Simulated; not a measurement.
# Mn3GaC (Pm-3m): from the listed cell to zero pressure, part 2 of 2

Aim: the volume at which the pressure of Mn3GaC (Pm-3m) vanishes.

DFT PBE, scalar-relativistic, plane waves, PAW. The steps go on from the part before.

## Step 4: Next volume, run 3

input.yaml reads:

```yaml
crystal:
  lattice:
    - [3.7797755982, 0.0, 0.0]
    - [0.0, 3.7797755982, 0.0]
    - [0.0, 0.0, 3.7797755982]
  atoms:
    - { symbol: Mn, position: [0.0, 0.5, 0.5], spin: 1.37 }
    - { symbol: Mn, position: [0.5, 0.0, 0.5], spin: 1.37 }
    - { symbol: Mn, position: [0.5, 0.5, 0.0], spin: 1.37 }
    - { symbol: Ga, position: [0.0, 0.0, 0.0] }
    - { symbol: C, position: [0.5, 0.5, 0.5] }
basis:
  ecutwfc: 420
  ecutrho_ratio: 4
kpoints:
  mp_grid: { grid: [10, 10, 10] }
hamiltonian:
  xc: pbe
scf:
  occupations: { method: gaussian, width: 0.05 }
output:
  forces: true
  stress: true
  eigenvalues: true
  populations: true
magnetization:
  spin_polarized: true
```

Run with:

```console
> dft run input.yaml --threads 2 --pin off --max-ram 5120MiB --backend cpu --events-out ev --progress --plain --runs-dir out
```

Standard output:

```text
Warning: RAYON_NUM_THREADS=2 ignored (pool sized by the plan → 2); use --threads N
[... 10 set-up lines as earlier in the session ...]
Crystal: 5 atoms, lattice volume = 54.001 Å³
Basis set: ecut = 420 eV, 1021 PW (Γ), exchange–correlation on 54×54×54 points (8 copies of the dense FFT grid, shifted against one another)
Bands: 40, of which v1, the nominal top of the filled ones, is band 31 counted from 1 (30 counted from 0)
[... 2 set-up lines as earlier in the session ...]
Magnetic group: BNS 221.92 (UNI 1594), of the structure as read, at distance tolerance 3.8e-5 Å
k-points: 56 of 1000
[... 7 set-up lines as earlier in the session ...]
Initial density: superposition of atomic densities (chi_scale 0.1, normalization cell, long waves kept (reshape's long-wave potential 0.00 eV rms))
Starting moments: Σ|m| = 4.11 μB on 3 of 5 sites
[... 2 set-up lines as earlier in the session ...]
SCF iter   1: F=—  HF=-15730.857349 eV  |F-HF|=—  |Δ(HF+E_count)|=         —  Δρ=7.06e-2 (↑7.06e-2 ↓5.66e-2)  dr2=8.38e0  dr2_m=3.20e-1  M=3.346 μB ∫|m|=3.575 μB  β_m=0.30  ethr=3.10e-3  ⟨swp⟩=5.3  Hψ=14731  notcnv=0
Mixer restart at iter 1: flushing history
preconditioner: auto → Kerker (q_TF=auto, 2.792 Å⁻¹)  [metal: Δε(μ)=0.007 eV  Ē_g=9.541 eV  σ=0.050 eV  W_gap=0.08  n_scr=18 (ndim 8)  ℏωp=31.1 eV  f_vac=0.000  D(μ)=3.81/eV (n_scr^D=32)]
spin=Collinear: Kerker preconditioning applied to the charge; magnetization (m = ρ↑ − ρ↓) channel mixes plain (no charge-response kernel on spin).
SCF iter   2: F=—  HF=-15728.264785 eV  |F-HF|=—  |Δ(HF+E_count)|=    2.59e0  Δρ=3.22e-2 (↑3.22e-2 ↓3.17e-2)  dr2=2.09e0  dr2_m=1.99e-1  M=3.801 μB ∫|m|=4.101 μB  β_m=0.38  ethr=3.10e-3  ⟨swp⟩=3.0  Hψ=7870  notcnv=0  defer=313
SCF iter   3: F=—  HF=-15729.557856 eV  |F-HF|=—  |Δ(HF+E_count)|=    1.29e0  Δρ=2.58e-2 (↑2.58e-2 ↓1.40e-2)  dr2=7.04e-1  dr2_m=1.03e-1  M=3.961 μB ∫|m|=4.332 μB  β_m=0.68  ethr=3.10e-3  ⟨swp⟩=2.1  Hψ=6152  notcnv=0  defer=305
SCF iter   4: F=—  HF=-15730.979736 eV  |F-HF|=—  |Δ(HF+E_count)|=    1.42e0  Δρ=1.70e-2 (↑1.70e-2 ↓6.58e-3)  dr2=3.62e-1  dr2_m=2.44e-2  M=3.987 μB ∫|m|=4.420 μB  β_m=0.84  ethr=1.14e-3  ⟨swp⟩=2.8  Hψ=6749  notcnv=0  defer=300
SCF iter   5: F=—  HF=-15731.047145 eV  |F-HF|=—  |Δ(HF+E_count)|=   6.74e-2  Δρ=7.89e-3 (↑7.89e-3 ↓5.97e-3)  dr2=7.11e-2  dr2_m=6.51e-4  M=3.906 μB ∫|m|=4.366 μB  β_m=0.77  ethr=5.83e-4  ⟨swp⟩=3.1  Hψ=8230  notcnv=0  defer=289
SCF iter   6: F=—  HF=-15731.045189 eV  |F-HF|=—  |Δ(HF+E_count)|=         —  Δρ=4.61e-3 (↑4.61e-3 ↓3.26e-3)  dr2=2.39e-2  dr2_m=2.88e-4  M=3.934 μB ∫|m|=4.400 μB  β_m=0.77  ethr=1.15e-4  ⟨swp⟩=2.1  Hψ=7686  notcnv=0  defer=279
Mixer restart at iter 6: flushing history
SCF iter   7: F=—  HF=-15731.052597 eV  |F-HF|=—  |Δ(HF+E_count)|=   7.41e-3  Δρ=2.37e-3 (↑2.37e-3 ↓8.52e-4)  dr2=1.89e-3  dr2_m=5.34e-4  M=3.961 μB ∫|m|=4.431 μB  β_m=0.67  ethr=3.85e-5  ⟨swp⟩=2.5  Hψ=8516  notcnv=0  defer=279
SCF iter   8: F=—  HF=-15731.050040 eV  |F-HF|=—  |Δ(HF+E_count)|=   2.56e-3  Δρ=5.60e-4 (↑3.93e-4 ↓5.60e-4)  dr2=4.48e-4  dr2_m=1.36e-5  M=3.951 μB ∫|m|=4.421 μB  β_m=0.78  ethr=3.04e-6  ⟨swp⟩=2.0  Hψ=8348  notcnv=0  defer=279
SCF iter   9: F=—  HF=-15731.050116 eV  |F-HF|=—  |Δ(HF+E_count)|=   7.60e-5  Δρ=4.00e-4 (↑4.00e-4 ↓1.30e-4)  dr2=3.92e-5  dr2_m=2.07e-5  M=3.956 μB ∫|m|=4.426 μB  β_m=0.89  ethr=7.23e-7  ⟨swp⟩=2.0  Hψ=6098  notcnv=0  defer=279
SCF iter  10: F=—  HF=-15731.050053 eV  |F-HF|=—  |Δ(HF+E_count)|=   6.22e-5  Δρ=1.37e-4 (↑1.37e-4 ↓1.26e-4)  dr2=1.80e-5  dr2_m=1.63e-6  M=3.955 μB ∫|m|=4.427 μB  β_m=0.69  ethr=6.33e-8  ⟨swp⟩=2.2  Hψ=7191  notcnv=0  defer=279
SCF iter  11: F=—  HF=-15731.050031 eV  |F-HF|=—  |Δ(HF+E_count)|=   2.23e-5  Δρ=3.56e-5 (↑3.56e-5 ↓3.40e-5)  dr2=9.20e-7  dr2_m=3.75e-7  M=3.956 μB ∫|m|=4.427 μB  β_m=0.84  ethr=2.90e-8  ⟨swp⟩=2.1  Hψ=6562  notcnv=0  defer=279
SCF iter  12: F=—  HF=-15731.050031 eV  |F-HF|=—  |Δ(HF+E_count)|=   2.05e-7  Δρ=1.03e-5 (↑6.09e-6 ↓1.03e-5)  dr2=1.25e-7  dr2_m=1.07e-8  M=3.956 μB ∫|m|=4.427 μB  β_m=0.92  ethr=1.48e-9  ⟨swp⟩=2.0  Hψ=6624  notcnv=0  defer=279
SCF iter  13: F=—  HF=-15731.050031 eV  |F-HF|=—  |Δ(HF+E_count)|=   1.54e-8  Δρ=2.96e-6 (↑2.96e-6 ↓1.50e-6)  dr2=9.27e-9  dr2_m=4.26e-10  M=3.956 μB ∫|m|=4.427 μB  β_m=0.96  ethr=2.01e-10  ⟨swp⟩=2.0  Hψ=6695  notcnv=0  defer=279
SCF iter  14: F=-15731.050031 eV  HF=-15731.050031 eV  |F-HF|=3.20e-10  |Δ(HF+E_count)|=  3.38e-10  Δρ=7.01e-7 (↑7.01e-7 ↓2.95e-7)  dr2=3.64e-10  dr2_m=4.78e-11  M=3.956 μB ∫|m|=4.427 μB  ethr=1.49e-11  ⟨swp⟩=7.7  Hψ=17282  notcnv=0
SCF 1 converged in 14 iterations: F = -15731.050031 eV  dr2 = 3.64e-10
SCF converged after 14 iterations
Magnetization: 3.9560 μB (32.9780 up, 29.0220 down)
Absolute magnetization: 4.4212 μB (∫|ρ↑−ρ↓|, with the PAW one-centre terms)
Spin contamination: 0.0524 ħ² per cell (⟨S²⟩ above its minimum at these occupations)
Per-site moments (μB) at R_I (Å): [(1.184977253444706, 0.77957871712875), (1.1849772534447052, 0.77957871712875), (1.1849772534447054, 0.77957871712875), (-0.06983154034059608, 1.1024907947008968), (-0.10067632272062677, 0.77957871712875)]
Free energy (F): -15731.050031 eV
Harris-Foulkes:  -15731.050031 eV  (|F-HF|=3.20e-10)
Internal energy: -15731.045976 eV  (E = F + TS)
E sigma→0 (E₀):  -15731.048004 eV
Entropy (-TS):   -0.004055 eV (-0.811 meV/atom)
Fermi energy:    17.071061 eV
--- Per-component energies (eV) ---
  E_band       = -527.125355
  E_kinetic    = 1135.668553
  E_local      = -6875.408865  (includes V_loc(G=0)·N_el)
  E_nonlocal   = 1169.235983
  E_hartree    = 2957.174105
  E_xc         = -464.837873
  E_vxc        = -563.277933  (∫ρ·V_xc dr)
  E_paw        = -5984.102600  (= ΣΔE_a)
  E_vpaw       = -1307.689584  (= ΣTr[D̂ρ^β])
  E_aug_tail   = -0.000123  (compensation charges beyond the density's cutoff)
  E_ewald      = -7668.775156
  E_smearing   = -0.004055  (= −TS)
  E_closure    = -0.000000  (closes the sum)
  Σ components = -15731.050031   (vs F -15731.050031, Δ=0.00e0)
--- Forces (eV/Å), atoms counted from 1 ---
  atom   1  Mn     0.00000000     0.00000000    -0.00000000
  atom   2  Mn     0.00000000    -0.00000000    -0.00000000
  atom   3  Mn     0.00000000    -0.00000000     0.00000000
  atom   4  Ga    -0.00000000    -0.00000000     0.00000000
  atom   5  C      0.00000000     0.00000000     0.00000000
  max |Σ_I F_I| component: 2.28e-28 eV/Å
--- Stress (GPa, compression-positive) ---
        4.720925       0.000000       0.000000
        0.000000       4.720925       0.000000
        0.000000       0.000000       4.720925
  P = ⅓ Tr σ = 4.7209 GPa (47.209 kbar)
--- Band table (eV; the first three rows and the last of 112) ---
  k-point 0 ↑: bands = ["-62.8147", "-62.7495", "-62.7495", "-31.7111", "-31.7111", "-31.7111", "-31.5015", "-31.5015", "-31.5015", "-31.4414", "-31.4414", "-31.4414", "2.4802", "2.4802", "2.5048", "2.5048", "2.5048", "3.3375", "8.3575", "13.7012", "13.7012", "13.7012", "13.9671", "13.9671", "13.9671", "14.0245", "14.0245", "16.0548", "16.0548", "16.0548", "16.4000", "16.4000", "17.6619", "17.7784", "17.7784", "17.7784", "20.2129", "20.2129", "20.2129", "20.6816"]
  k-point 1 ↑: bands = ["-62.8133", "-62.7510", "-62.7495", "-31.7077", "-31.7077", "-31.7052", "-31.5025", "-31.5025", "-31.5018", "-31.4479", "-31.4438", "-31.4438", "2.4817", "2.4855", "2.5053", "2.5055", "2.5055", "3.4170", "8.4177", "13.3875", "13.5608", "13.5608", "13.7258", "14.0182", "14.0182", "14.1000", "14.1385", "16.0208", "16.0740", "16.0740", "16.3869", "16.4005", "17.6056", "17.7785", "17.8343", "17.8343", "19.9093", "20.3576", "20.3576", "21.0783"]
  k-point 2 ↑: bands = ["-62.8093", "-62.7550", "-62.7495", "-31.6983", "-31.6983", "-31.6882", "-31.5059", "-31.5059", "-31.5026", "-31.4666", "-31.4499", "-31.4499", "2.4857", "2.4994", "2.5066", "2.5071", "2.5071", "3.6409", "8.5709", "12.5215", "13.3224", "13.3224", "13.7935", "13.9217", "14.0288", "14.0288", "14.3157", "15.9284", "16.1140", "16.1140", "16.1766", "16.3996", "17.4417", "17.7789", "18.0048", "18.0048", "19.8583", "20.7369", "20.7369", "21.4051"]
  k-point 55 ↓: bands = ["-61.2699", "-61.2699", "-61.2699", "-30.7476", "-30.3367", "-30.3367", "-30.0047", "-30.0047", "-30.0047", "-29.7775", "-29.7775", "-29.7775", "2.4640", "2.4640", "2.4640", "2.5495", "2.5495", "6.4977", "10.2683", "10.2683", "10.2683", "10.6127", "14.8894", "14.8894", "14.8894", "16.3616", "16.3616", "16.3616", "16.4337", "16.4337", "16.4337", "18.3910", "18.3910", "18.7773", "18.7773", "18.7773", "20.3290", "21.2181", "21.2181", "21.2181"]
--- Löwdin populations: 5 sites ---
  site symbol       q [e]    m [muB]
     0     Mn     14.4204     1.4373
     1     Mn     14.4204     1.4373
     2     Mn     14.4204     1.4373
     3     Ga     13.7276    -0.1938
     4      C      4.6896    -0.1612
  spilling = 0.005188 (of n_electrons = 62.000000)
```

It took 15 s on 2 threads of Arm Neoverse V1, shared host; peak memory 0.53 GiB.

In short: volume 10.800 Å³/atom, pressure 4.72 GPa, metallic, moments in the atoms' spheres Mn 1.18; Ga -0.07; C -0.10 μB.

## Step 5: Volume adjusted, run 4

input.yaml reads:

```yaml
crystal:
  lattice:
    - [3.8061468717, 0.0, 0.0]
    - [0.0, 3.8061468717, 0.0]
    - [0.0, 0.0, 3.8061468717]
  atoms:
    - { symbol: Mn, position: [0.0, 0.5, 0.5], spin: 1.3 }
    - { symbol: Mn, position: [0.5, 0.0, 0.5], spin: 1.3 }
    - { symbol: Mn, position: [0.5, 0.5, 0.0], spin: 1.3 }
    - { symbol: Ga, position: [0.0, 0.0, 0.0] }
    - { symbol: C, position: [0.5, 0.5, 0.5] }
basis:
  ecutwfc: 420
  ecutrho_ratio: 4
kpoints:
  mp_grid: { grid: [10, 10, 10] }
hamiltonian:
  xc: pbe
scf:
  occupations: { method: gaussian, width: 0.05 }
output:
  forces: true
  stress: true
  eigenvalues: true
  populations: true
magnetization:
  spin_polarized: true
```

Run with:

```console
> dft run input.yaml --threads 2 --pin off --max-ram 5120MiB --backend cpu --events-out ev --progress --plain --runs-dir out
```

Standard output:

```text
Warning: RAYON_NUM_THREADS=2 ignored (pool sized by the plan → 2); use --threads N
[... 10 set-up lines as earlier in the session ...]
Crystal: 5 atoms, lattice volume = 55.139 Å³
Basis set: ecut = 420 eV, 1045 PW (Γ), exchange–correlation on 54×54×54 points (8 copies of the dense FFT grid, shifted against one another)
Bands: 40, of which v1, the nominal top of the filled ones, is band 31 counted from 1 (30 counted from 0)
[... 2 set-up lines as earlier in the session ...]
Magnetic group: BNS 221.92 (UNI 1594), of the structure as read, at distance tolerance 3.8e-5 Å
k-points: 56 of 1000
[... 8 set-up lines as earlier in the session ...]
Starting moments: Σ|m| = 3.9 μB on 3 of 5 sites
[... 2 set-up lines as earlier in the session ...]
SCF iter   1: F=—  HF=-15730.864091 eV  |F-HF|=—  |Δ(HF+E_count)|=         —  Δρ=6.28e-2 (↑6.28e-2 ↓5.85e-2)  dr2=7.88e0  dr2_m=2.77e-1  M=3.433 μB ∫|m|=3.666 μB  β_m=0.30  ethr=3.10e-3  ⟨swp⟩=5.1  Hψ=14847  notcnv=0
Mixer restart at iter 1: flushing history
preconditioner: auto → Kerker (q_TF=auto, 2.782 Å⁻¹)  [metal: Δε(μ)=0.004 eV  Ē_g=9.401 eV  σ=0.050 eV  W_gap=0.04  n_scr=18 (ndim 8)  ℏωp=30.8 eV  f_vac=0.000  D(μ)=4.09/eV (n_scr^D=32)]
spin=Collinear: Kerker preconditioning applied to the charge; magnetization (m = ρ↑ − ρ↓) channel mixes plain (no charge-response kernel on spin).
SCF iter   2: F=—  HF=-15728.451238 eV  |F-HF|=—  |Δ(HF+E_count)|=    2.41e0  Δρ=3.33e-2 (↑3.30e-2 ↓3.33e-2)  dr2=1.98e0  dr2_m=2.67e-1  M=3.879 μB ∫|m|=4.188 μB  β_m=0.39  ethr=3.10e-3  ⟨swp⟩=3.0  Hψ=7796  notcnv=0  defer=310
SCF iter   3: F=—  HF=-15729.704920 eV  |F-HF|=—  |Δ(HF+E_count)|=    1.25e0  Δρ=2.70e-2 (↑2.70e-2 ↓1.39e-2)  dr2=6.73e-1  dr2_m=1.28e-1  M=4.018 μB ∫|m|=4.410 μB  β_m=0.68  ethr=3.10e-3  ⟨swp⟩=2.1  Hψ=6160  notcnv=0  defer=303
SCF iter   4: F=—  HF=-15730.999843 eV  |F-HF|=—  |Δ(HF+E_count)|=    1.29e0  Δρ=1.77e-2 (↑1.77e-2 ↓5.99e-3)  dr2=3.51e-1  dr2_m=3.24e-2  M=4.054 μB ∫|m|=4.514 μB  β_m=0.84  ethr=1.09e-3  ⟨swp⟩=2.8  Hψ=6783  notcnv=0  defer=299
SCF iter   5: F=—  HF=-15731.061802 eV  |F-HF|=—  |Δ(HF+E_count)|=   6.20e-2  Δρ=6.72e-3 (↑6.72e-3 ↓5.51e-3)  dr2=5.67e-2  dr2_m=3.31e-4  M=3.987 μB ∫|m|=4.478 μB  β_m=0.78  ethr=5.66e-4  ⟨swp⟩=3.0  Hψ=8106  notcnv=0  defer=301
SCF iter   6: F=—  HF=-15731.061689 eV  |F-HF|=—  |Δ(HF+E_count)|=         —  Δρ=4.45e-3 (↑4.45e-3 ↓2.74e-3)  dr2=2.02e-2  dr2_m=4.73e-4  M=4.001 μB ∫|m|=4.499 μB  β_m=0.78  ethr=9.14e-5  ⟨swp⟩=2.1  Hψ=7765  notcnv=0  defer=294
Mixer restart at iter 6: flushing history
SCF iter   7: F=—  HF=-15731.068711 eV  |F-HF|=—  |Δ(HF+E_count)|=   7.02e-3  Δρ=2.09e-3 (↑2.09e-3 ↓9.20e-4)  dr2=1.72e-3  dr2_m=3.60e-4  M=4.024 μB ∫|m|=4.526 μB  β_m=0.67  ethr=3.26e-5  ⟨swp⟩=2.4  Hψ=8326  notcnv=0  defer=294
SCF iter   8: F=—  HF=-15731.066196 eV  |F-HF|=—  |Δ(HF+E_count)|=   2.51e-3  Δρ=4.83e-4 (↑4.24e-4 ↓4.83e-4)  dr2=4.42e-4  dr2_m=5.15e-6  M=4.014 μB ∫|m|=4.516 μB  β_m=0.78  ethr=2.78e-6  ⟨swp⟩=2.0  Hψ=8330  notcnv=0  defer=294
SCF iter   9: F=—  HF=-15731.066253 eV  |F-HF|=—  |Δ(HF+E_count)|=   5.63e-5  Δρ=3.05e-4 (↑3.05e-4 ↓1.19e-4)  dr2=2.76e-5  dr2_m=1.03e-5  M=4.018 μB ∫|m|=4.521 μB  β_m=0.89  ethr=7.13e-7  ⟨swp⟩=2.0  Hψ=6088  notcnv=0  defer=294
SCF iter  10: F=—  HF=-15731.066185 eV  |F-HF|=—  |Δ(HF+E_count)|=   6.78e-5  Δρ=1.03e-4 (↑8.93e-5 ↓1.03e-4)  dr2=1.80e-5  dr2_m=2.83e-7  M=4.017 μB ∫|m|=4.520 μB  β_m=0.68  ethr=4.44e-8  ⟨swp⟩=2.0  Hψ=7600  notcnv=0  defer=294
SCF iter  11: F=—  HF=-15731.066176 eV  |F-HF|=—  |Δ(HF+E_count)|=   9.14e-6  Δρ=3.59e-5 (↑2.51e-5 ↓3.59e-5)  dr2=1.90e-6  dr2_m=1.33e-7  M=4.018 μB ∫|m|=4.521 μB  β_m=0.84  ethr=2.90e-8  ⟨swp⟩=2.0  Hψ=6417  notcnv=0  defer=294
SCF iter  12: F=—  HF=-15731.066176 eV  |F-HF|=—  |Δ(HF+E_count)|=   1.06e-7  Δρ=9.04e-6 (↑5.76e-6 ↓9.04e-6)  dr2=1.27e-7  dr2_m=5.34e-9  M=4.018 μB ∫|m|=4.521 μB  β_m=0.92  ethr=3.06e-9  ⟨swp⟩=2.0  Hψ=6616  notcnv=0  defer=294
SCF iter  13: F=—  HF=-15731.066176 eV  |F-HF|=—  |Δ(HF+E_count)|=   3.45e-9  Δρ=2.00e-6 (↑2.00e-6 ↓9.11e-7)  dr2=4.06e-9  dr2_m=3.50e-10  M=4.018 μB ∫|m|=4.521 μB  β_m=0.96  ethr=2.06e-10  ⟨swp⟩=2.0  Hψ=6721  notcnv=0  defer=294
SCF iter  14: F=-15731.066176 eV  HF=-15731.066176 eV  |F-HF|=1.24e-10  |Δ(HF+E_count)|=  7.68e-10  Δρ=4.55e-7 (↑4.55e-7 ↓2.35e-7)  dr2=1.65e-10  dr2_m=2.53e-11  M=4.018 μB ∫|m|=4.521 μB  ethr=6.55e-12  ⟨swp⟩=7.5  Hψ=16912  notcnv=0
SCF 1 converged in 14 iterations: F = -15731.066176 eV  dr2 = 1.65e-10
SCF converged after 14 iterations
Magnetization: 4.0181 μB (33.0090 up, 28.9910 down)
Absolute magnetization: 4.5146 μB (∫|ρ↑−ρ↓|, with the PAW one-centre terms)
Spin contamination: 0.0570 ħ² per cell (⟨S²⟩ above its minimum at these occupations)
Per-site moments (μB) at R_I (Å): [(1.212493435289462, 0.7850177922881251), (1.2124934352894619, 0.7850177922881251), (1.2124934352894612, 0.7850177922881251), (-0.07541599354074427, 1.1101828085580518), (-0.1061619759090454, 0.7850177922881251)]
Free energy (F): -15731.066176 eV
Harris-Foulkes:  -15731.066176 eV  (|F-HF|=1.24e-10)
Internal energy: -15731.062003 eV  (E = F + TS)
E sigma→0 (E₀):  -15731.064090 eV
Entropy (-TS):   -0.004172 eV (-0.834 meV/atom)
Fermi energy:    16.667774 eV
--- Per-component energies (eV) ---
  E_band       = -551.136311
  E_kinetic    = 1132.882989
  E_local      = -6956.017197  (includes V_loc(G=0)·N_el)
  E_nonlocal   = 1169.604376
  E_hartree    = 2986.294533
  E_xc         = -463.696695
  E_vxc        = -561.741853  (∫ρ·V_xc dr)
  E_paw        = -5984.488765  (= ΣΔE_a)
  E_vpaw       = -1308.452812  (= ΣTr[D̂ρ^β])
  E_aug_tail   = 0.000028  (compensation charges beyond the density's cutoff)
  E_ewald      = -7615.641272
  E_smearing   = -0.004172  (= −TS)
  E_closure    = 0.000000  (closes the sum)
  Σ components = -15731.066176   (vs F -15731.066176, Δ=0.00e0)
--- Forces (eV/Å), atoms counted from 1 ---
  atom   1  Mn     0.00000000    -0.00000000    -0.00000000
  atom   2  Mn     0.00000000    -0.00000000    -0.00000000
  atom   3  Mn     0.00000000     0.00000000    -0.00000000
  atom   4  Ga    -0.00000000    -0.00000000     0.00000000
  atom   5  C      0.00000000    -0.00000000    -0.00000000
  max |Σ_I F_I| component: 9.43e-29 eV/Å
--- Stress (GPa, compression-positive) ---
       -0.070562       0.000000      -0.000000
       -0.000000      -0.070562       0.000000
       -0.000000       0.000000      -0.070562
  P = ⅓ Tr σ = -0.0706 GPa (-0.706 kbar)
--- Band table (eV; the first three rows and the last of 112) ---
  k-point 0 ↑: bands = ["-63.2377", "-63.1783", "-63.1783", "-32.1203", "-32.1203", "-32.1203", "-31.9295", "-31.9295", "-31.9295", "-31.8714", "-31.8714", "-31.8714", "2.0748", "2.0748", "2.0973", "2.0973", "2.0973", "3.0601", "8.0659", "13.3592", "13.3592", "13.3592", "13.5827", "13.5827", "13.5827", "13.6652", "13.6652", "15.6314", "15.6314", "15.6314", "15.9677", "15.9677", "17.1893", "17.3092", "17.3092", "17.3092", "19.7567", "19.7567", "19.7567", "20.0889"]
  k-point 1 ↑: bands = ["-63.2364", "-63.1796", "-63.1783", "-32.1172", "-32.1172", "-32.1148", "-31.9304", "-31.9304", "-31.9298", "-31.8775", "-31.8737", "-31.8737", "2.0762", "2.0798", "2.0977", "2.0978", "2.0978", "3.1375", "8.1238", "13.0192", "13.2092", "13.2092", "13.3833", "13.6462", "13.6462", "13.7388", "13.7726", "15.5985", "15.6508", "15.6508", "15.9578", "15.9682", "17.1351", "17.3094", "17.3641", "17.3641", "19.4122", "19.8961", "19.8961", "20.5126"]
  k-point 2 ↑: bands = ["-63.2327", "-63.1833", "-63.1783", "-32.1083", "-32.1083", "-32.0989", "-31.9335", "-31.9335", "-31.9305", "-31.8949", "-31.8794", "-31.8794", "2.0798", "2.0927", "2.0988", "2.0992", "2.0992", "3.3551", "8.2700", "12.1696", "12.9683", "12.9683", "13.4498", "13.5641", "13.6659", "13.6659", "13.9493", "15.5091", "15.6914", "15.6914", "15.7551", "15.9674", "16.9770", "17.3097", "17.5317", "17.5317", "19.3417", "20.2620", "20.2620", "20.8321"]
  k-point 55 ↓: bands = ["-61.6679", "-61.6679", "-61.6679", "-31.1187", "-30.7377", "-30.7377", "-30.3918", "-30.3918", "-30.3918", "-30.1808", "-30.1808", "-30.1808", "2.0567", "2.0567", "2.0567", "2.1366", "2.1366", "6.0947", "9.9803", "9.9803", "9.9803", "10.2834", "14.5114", "14.5114", "14.5114", "15.9827", "15.9827", "15.9827", "16.0652", "16.0652", "16.0652", "17.9760", "17.9760", "18.3402", "18.3402", "18.3402", "19.8127", "20.6971", "20.6971", "20.6971"]
--- Löwdin populations: 5 sites ---
  site symbol       q [e]    m [muB]
     0     Mn     14.4122     1.4654
     1     Mn     14.4122     1.4654
     2     Mn     14.4122     1.4654
     3     Ga     13.7361    -0.2058
     4      C      4.7043    -0.1696
  spilling = 0.005212 (of n_electrons = 62.000000)
```

Wall time 15 s (2 threads of Arm Neoverse V1, shared host); peak memory 0.53 GiB.

In short: volume 11.028 Å³/atom, pressure -0.07 GPa, a metal on this mesh, moments in the atoms' spheres Mn 1.21; Ga -0.08; C -0.11 μB.

## Step 6: The runs together

| run | functional | volume (Å³/atom) | pressure (GPa) | energy from the first of its functional (meV/atom) | k mesh |
| --- | --- | --- | --- | --- | --- |
| 1 | PBE | 11.827 | -7.68 | 0.0 | 10×10×10 |
| 2 | PBE | 11.222 | -3.62 | -31.4 | 10×10×10 |
| 3 | PBE | 10.800 | 4.72 | -30.5 | 10×10×10 |
| 4 | PBE | 11.028 | -0.07 | -33.8 | 10×10×10 |

## Step 7: What came out

What follows sums up all 2 parts. Changes of volume or cell count from the first structure of part 1.

| quantity | value |
| --- | --- |
| volume | 11.028 Å³/atom |
| pressure | -0.07 GPa |
| conventional cell | a = 3.806 Å, b = 3.806 Å, c = 3.806 Å, α = 90.00°, β = 90.00°, γ = 90.00° |
| gap on the mesh | none (metal) |
| moments in the spheres | Mn 1.21; Ga -0.08; C -0.11 μB |

The volume went from 11.83 to 11.03 Å³/atom (-6.8 %), where 0.07 GPa is left. Only the order of the starting moments is followed; others weren't tried in this session.
